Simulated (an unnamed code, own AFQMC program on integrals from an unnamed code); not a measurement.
# ZrF+ (quintet): quantum Monte Carlo beside coupled cluster, def2-TZVP, part 2 of 2

unnamed code, Gaussian basis, and an in-house AFQMC program on its integrals; all values are calculated; def2-TZVP, frozen cores. Earlier steps stand in the parts before.

**8. wB97M-V (unrestricted)**

in.yaml reads:

```yaml
crystal:
  periodic: [false, false, false]
  atoms:
    - {symbol: Zr, position_ang: [0.000000, 0.000000, 0.000000]}
    - {symbol: F, position_ang: [0.000000, 0.000000, 1.888800]}
basis:
  gaussian: {orbitals: def2-TZVP}
total_charge: 1
magnetization: {spin_polarized: true, initial_magnetization: 4}
hamiltonian: {xc: {name: wB97M-V}}
output: {orbitals: {seedname: orbitals}}
```

Launch:

```console
> dft run in.yaml --threads 1 --pin off --events-out ev --progress --plain --max-ram 8192MiB --backend cpu
```

Log, cut to the lines that bear on the results:

```text
Functional definition: wB97M-V
  name "wB97M-V"
  cite "Mardirossian & Head-Gordon, J. Chem. Phys. 144, 214110 (2016) doi:10.1063/1.4952647"
  cite "Becke, J. Chem. Phys. 107, 8554 (1997) doi:10.1063/1.475007"
  cite "Vydrov & Van Voorhis, J. Chem. Phys. 133, 244103 (2010) doi:10.1063/1.3521275"
  # Of w^i u^j: cxij and so on, Table III.
[...]
  gx(w, u) = 1 - cx + cx01*u + cx10*w
  gss(w, u) = css00 + css04*u^4 + css10*w + css20*w^2 + css43*w^4*u^3
  gos(w, u) = cos00 + cos10*w + (cos20 + cos21*u)*w^2 + (cos60 + cos61*u)*w^6
[...]
      + integral(e_c_pw_mod_opposite_spin*gos(b97_w_opposite, b97_u_opposite)) + vv10(b, c)
508 factors; their error is unknown
123 factors; integrals over basis functions are off by at most 6.2e-5 eV
[...]
mean field -3980.47427719 eV, -146.2797316244 hartree, gradient 6.5e-6 eV, S^2 6.002667; 9 other end points of the search recorded, 0 dependent functions left out
reference -3980.47432323 eV, -146.2797333165 hartree; 12, 8 occupied and 59, 63 virtual orbitals, 508 factors
Total energy: -3980.47432323 eV, -146.2797333165 hartree
```

Run time: 1.9 min. Hardware: 1 thread of AMD EPYC 7R13 (Zen 3), shared host; peak memory 1.7 GiB.

From the report: ⟨S²⟩ of the determinant 6.003 (pure quintet: 6.00).

**9. B2PLYP (unrestricted)**

Edit in.yaml of step 8 so:

```diff
@@ -9,3 +9,3 @@
 magnetization: {spin_polarized: true, initial_magnetization: 4}
-hamiltonian: {xc: {name: wB97M-V}}
-output: {orbitals: {seedname: orbitals}}
+hamiltonian: {xc: {name: B2PLYP}}
+correlation: {electrons: outside_noble_gas}
```

Same command.

Log, cut to the lines that bear on the results:

```text
Functional definition: B2PLYP
  name "B2PLYP"
  cite "Grimme, J. Chem. Phys. 124, 034108 (2006) doi:10.1063/1.2148954"
  cite "Becke, Phys. Rev. A 38, 3098 (1988) doi:10.1103/PhysRevA.38.3098"
  cite "Lee, Yang & Parr, Phys. Rev. B 37, 785 (1988) doi:10.1103/PhysRevB.37.785"
[...]
573 factors; integrals over basis functions are off by at most 1.3e-3 eV
[...]
mean field -3975.86070905 eV, -146.1101861226 hartree, gradient 1.8e-6 eV, S^2 6.003917; 9 other end points of the search recorded, 0 dependent functions left out
5 core orbitals not correlated, not the lowest: weight in the atoms' cores, before any rotation towards them, 0.705 or more for the frozen orbitals, at most 0.288 for the correlated occupied ones
reference -3975.86083358 eV, -146.1101906988 hartree; 7, 3 occupied and 59, 63 virtual orbitals, 573 factors
second order -6.79775868 eV of doubles, -0.00000000 eV of singles
Total energy: -3977.69622842 eV, -146.1776402152 hartree
```

Wall time 34 s (1 thread of AMD EPYC 7R13 (Zen 3), shared host); peak memory 1.7 GiB.

From the report: ⟨S²⟩ of the determinant 6.004 (pure quintet: 6.00).

**10. Phaseless AFQMC, CISD trial on UHF**

It reads the integrals that the CCSD(T) run on this determinant wrote.

Launch:

```console
> afqmc ham --method phaseless --trial cisd --walkers 3800 --populations 20 --least-time 60 --time-step 0.005 --steps-per-block 50 --equilibration-blocks 40 --max-blocks 4000 --target-error 0.00019 --factor-cut 1e-05 --start spin_pure --seed 6267 --release-times 0.24,0.51,0.99,1.62,2.4 --release-step 0.03 --release-every 3 --taylor-order 6
```

Log:

```text
orbitals 66  electrons 7 3  factors 497 of 573
reference energy -145.59968626 Eh
CCSD correlation -0.23052430 Eh in 30 cycles, weight of the determinant in the CISD state 0.9459
energy of the start -145.830158 Eh
 block  time / (1/Eh)  mean weight  energy / Eh
     1     0.250  1.0000  -145.830829
     2     0.500  1.0001  -145.832799
     3     0.750  0.9998  -145.833335
     4     1.000  0.9997  -145.833957
     5     1.250  0.9995  -145.833909
     6     1.500  1.0000  -145.834562
     7     1.750  1.0004  -145.834761
     8     2.000  1.0003  -145.834635
     9     2.250  0.9997  -145.834487
    10     2.500  0.9994  -145.834889
    11     2.750  0.9998  -145.834715
    13     3.250  0.9997  -145.834310
    15     3.750  1.0000  -145.834545
    17     4.250  0.9994  -145.835208
    19     4.750  1.0001  -145.834943
    21     5.250  1.0005  -145.834626
    23     5.750  1.0001  -145.834919
    25     6.250  0.9999  -145.834657
    27     6.750  1.0005  -145.834540
    29     7.250  0.9994  -145.834591
    31     7.750  0.9998  -145.834872
    33     8.250  0.9999  -145.835042
    35     8.750  1.0001  -145.834722
    37     9.250  0.9997  -145.834880
    39     9.750  0.9997  -145.834751
    41    10.250  0.9991  -145.834269
    43    10.750  0.9999  -145.834516
    45    11.250  0.9999  -145.834869
    47    11.750  1.0003  -145.834589
    49    12.250  0.9997  -145.834891
    51    12.750  1.0001  -145.835035
    53    13.250  1.0000  -145.834073
    55    13.750  1.0001  -145.834014
    57    14.250  1.0000  -145.834606
    59    14.750  0.9999  -145.834231
    61    15.250  1.0003  -145.837031
    63    15.750  1.0000  -145.834628
    65    16.250  1.0001  -145.834450
    67    16.750  0.9993  -145.834182
    69    17.250  0.9997  -145.834510
    71    17.750  1.0001  -145.835333
    73    18.250  1.0004  -145.834266
    75    18.750  0.9997  -145.834848
    77    19.250  1.0000  -145.834517
    79    19.750  0.9993  -145.834804
    81    20.250  0.9991  -145.834554
    83    20.750  0.9995  -145.834466
    85    21.250  0.9996  -145.834871
    87    21.750  0.9999  -145.834219
    89    22.250  0.9997  -145.834467
error from the spread of 20 populations
released: time / (1/Eh)  energy / Eh  error  mean overlap
  0.24  -145.834469  0.000118  0.9989
  0.51  -145.834338  0.000314  0.9960
  0.99  -145.834813  0.000140  0.9900
  1.62  -145.834784  0.000122  0.9887
  2.40  -145.834993  0.000215  0.9747
energy -145.834390 +/- 0.000151 Eh
```

Energy -3968.3559 ± 0.0041 eV. Caveats: constraint bias not in the error.

**11. Phaseless AFQMC, single-determinant trial on UHF**

It reads the integrals that the CCSD(T) run on this determinant wrote.

Launch:

```console
> afqmc ham --method phaseless --trial hf --walkers 3800 --populations 20 --least-time 40 --time-step 0.005 --steps-per-block 20 --equilibration-blocks 160 --max-blocks 4000 --target-error 0.0009500000000000001 --factor-cut 1e-05 --start spin_pure --seed 8202 --taylor-order 6
```

Log:

```text
orbitals 66  electrons 7 3  factors 497 of 573
reference energy -145.59968626 Eh
CCSD correlation -0.23052430 Eh in 30 cycles, weight of the determinant in the CISD state 0.9459
energy of the start -145.599772 Eh
 block  time / (1/Eh)  mean weight  energy / Eh
     1     0.100  1.0022  -145.710309
     2     0.200  1.0023  -145.759191
     3     0.300  1.0022  -145.784986
     4     0.400  1.0018  -145.800641
     5     0.500  1.0012  -145.809044
     6     0.600  1.0014  -145.818626
     7     0.700  1.0015  -145.826846
     8     0.800  1.0004  -145.824127
     9     0.900  1.0007  -145.824197
    10     1.000  1.0002  -145.827875
    13     1.300  1.0001  -145.827731
    19     1.900  0.9995  -145.829882
    25     2.500  1.0003  -145.832311
    31     3.100  0.9999  -145.834312
    37     3.700  0.9993  -145.828104
    43     4.300  0.9993  -145.838459
    49     4.900  1.0001  -145.836470
    55     5.500  0.9994  -145.828047
    61     6.100  0.9997  -145.831767
    67     6.700  0.9999  -145.834254
    73     7.300  0.9999  -145.829304
    79     7.900  1.0001  -145.832025
    85     8.500  1.0000  -145.835263
    91     9.100  1.0001  -145.830845
    97     9.700  0.9997  -145.829893
   103    10.300  0.9999  -145.833123
   109    10.900  0.9996  -145.829006
   115    11.500  0.9998  -145.832944
   121    12.100  1.0000  -145.835386
   127    12.700  0.9989  -145.832237
   133    13.300  0.9995  -145.835175
   139    13.900  0.9998  -145.831482
   145    14.500  1.0002  -145.830212
   151    15.100  0.9999  -145.828197
   157    15.700  0.9995  -145.830717
   163    16.300  1.0000  -145.829974
   169    16.900  0.9992  -145.824387
   175    17.500  0.9998  -145.830848
   181    18.100  1.0001  -145.828644
   187    18.700  1.0000  -145.825120
   193    19.300  0.9995  -145.828672
   199    19.900  0.9997  -145.831080
   205    20.500  1.0001  -145.830408
   211    21.100  0.9996  -145.829270
   217    21.700  1.0004  -145.833249
   223    22.300  1.0001  -145.829907
   229    22.900  0.9997  -145.828777
   235    23.500  1.0001  -145.829959
error from the spread of 20 populations
energy -145.830159 +/- 0.000673 Eh
```

Hardware: 1 × NVIDIA H100 80GB HBM3 with 2 threads of AMD EPYC 7R13 (Zen 3), shared host.

Energy -3968.2408 ± 0.0183 eV. Caveats: constraint bias not in the error.

**12. Free-projection AFQMC, CISD trial on UHF**

It reads the integrals that the CCSD(T) run on this determinant wrote.

Launch:

```console
> afqmc ham --method free --trial cisd --walkers 3800 --time-step 0.03 --max-blocks 4000 --target-error 0.00038 --factor-cut 1e-05 --seed 5737 --times 0,0.21,0.42,0.81,1.2,1.8,2.4,3 --taylor-order 8
```

Log:

```text
orbitals 66  electrons 7 3  factors 497 of 573
reference energy -145.59968626 Eh
CCSD correlation -0.23052430 Eh in 30 cycles, weight of the determinant in the CISD state 0.9459
repeat  energy at the last time / Eh  error
    10  -145.834900  0.000120
    20  -145.834892  0.000073
    30  -145.834878  0.000057
time / (1/Eh)  energy / Eh  error  mean overlap
  0.00  -145.830228  0.000016  1.0572
  0.21  -145.833673  0.000036  1.0574
  0.42  -145.834315  0.000036  1.0558
  0.81  -145.834675  0.000036  1.0533
  1.20  -145.834836  0.000044  1.0513
  1.80  -145.834857  0.000056  1.0507
  2.40  -145.835070  0.000063  1.0387
  3.00  -145.834879  0.000055  1.0341
energy -145.834879 +/- 0.000055 Eh
```

Energy -3968.3692 ± 0.0015 eV. Caveats: remainder of the start not in the error.

**13. All levels side by side**

On the UHF determinant, counted from CCSDT(Q) (a yardstick, not exact):

| level | energy (eV) | from CCSDT(Q) (kJ/mol) | statistical error (kJ/mol) |
| --- | --- | --- | --- |
| HF | -3961.9693 | +619.0 |  |
| MP2 | -3967.7928 | +57.1 |  |
| CCSD | -3968.2422 | +13.8 |  |
| CCSD(T) | -3968.3581 | +2.6 |  |
| CCSDT(Q) | -3968.3851 | 0.0 |  |
| Phaseless AFQMC, CISD trial, step 0.005, 3800 walkers | -3968.3559 | +2.8 | 0.4 |
| Phaseless AFQMC, single-determinant trial, step 0.005, 3800 walkers | -3968.2408 | +13.9 | 1.8 |
| Free-projection AFQMC, CISD trial, step 0.03, 3800 walkers | -3968.3692 | +1.5 | 0.1 |

The functionals' totals stand on their own zeros and serve differences with other points: PBE -3980.832 eV; r2SCAN -3983.027 eV; PBE0 -3980.644 eV; B3LYP -3983.742 eV; wB97M-V -3980.474 eV; B2PLYP -3977.696 eV.

**14. What came out**

The summary covers parts 1 to 2.

| quantity | value |
| --- | --- |
| CCSD(T) on UHF from CCSDT(Q) | +2.6 kJ/mol |
| Phaseless AFQMC, CISD trial on UHF from CCSDT(Q) | +2.8 ± 0.4 kJ/mol |
| Phaseless AFQMC, single-determinant trial on UHF from CCSDT(Q) | +13.9 ± 1.8 kJ/mol |
| Free-projection AFQMC, CISD trial on UHF from CCSDT(Q) | +1.5 ± 0.1 kJ/mol |

On UHF the phaseless walk with the CISD trial lies +2.8 kJ/mol from CCSDT(Q), 7 times its error bar. A single-determinant trial moves the result by +11.1 kJ/mol. Free projection has no constraint; at the last time it gives +1.5 ± 0.1 kJ/mol, and from a start that isn't spin pure other spins can mix in. Error bars are statistical and leave out the constraint, the time step and what remains of the start. Zr carries a core potential, and spin-orbit coupling is left out.
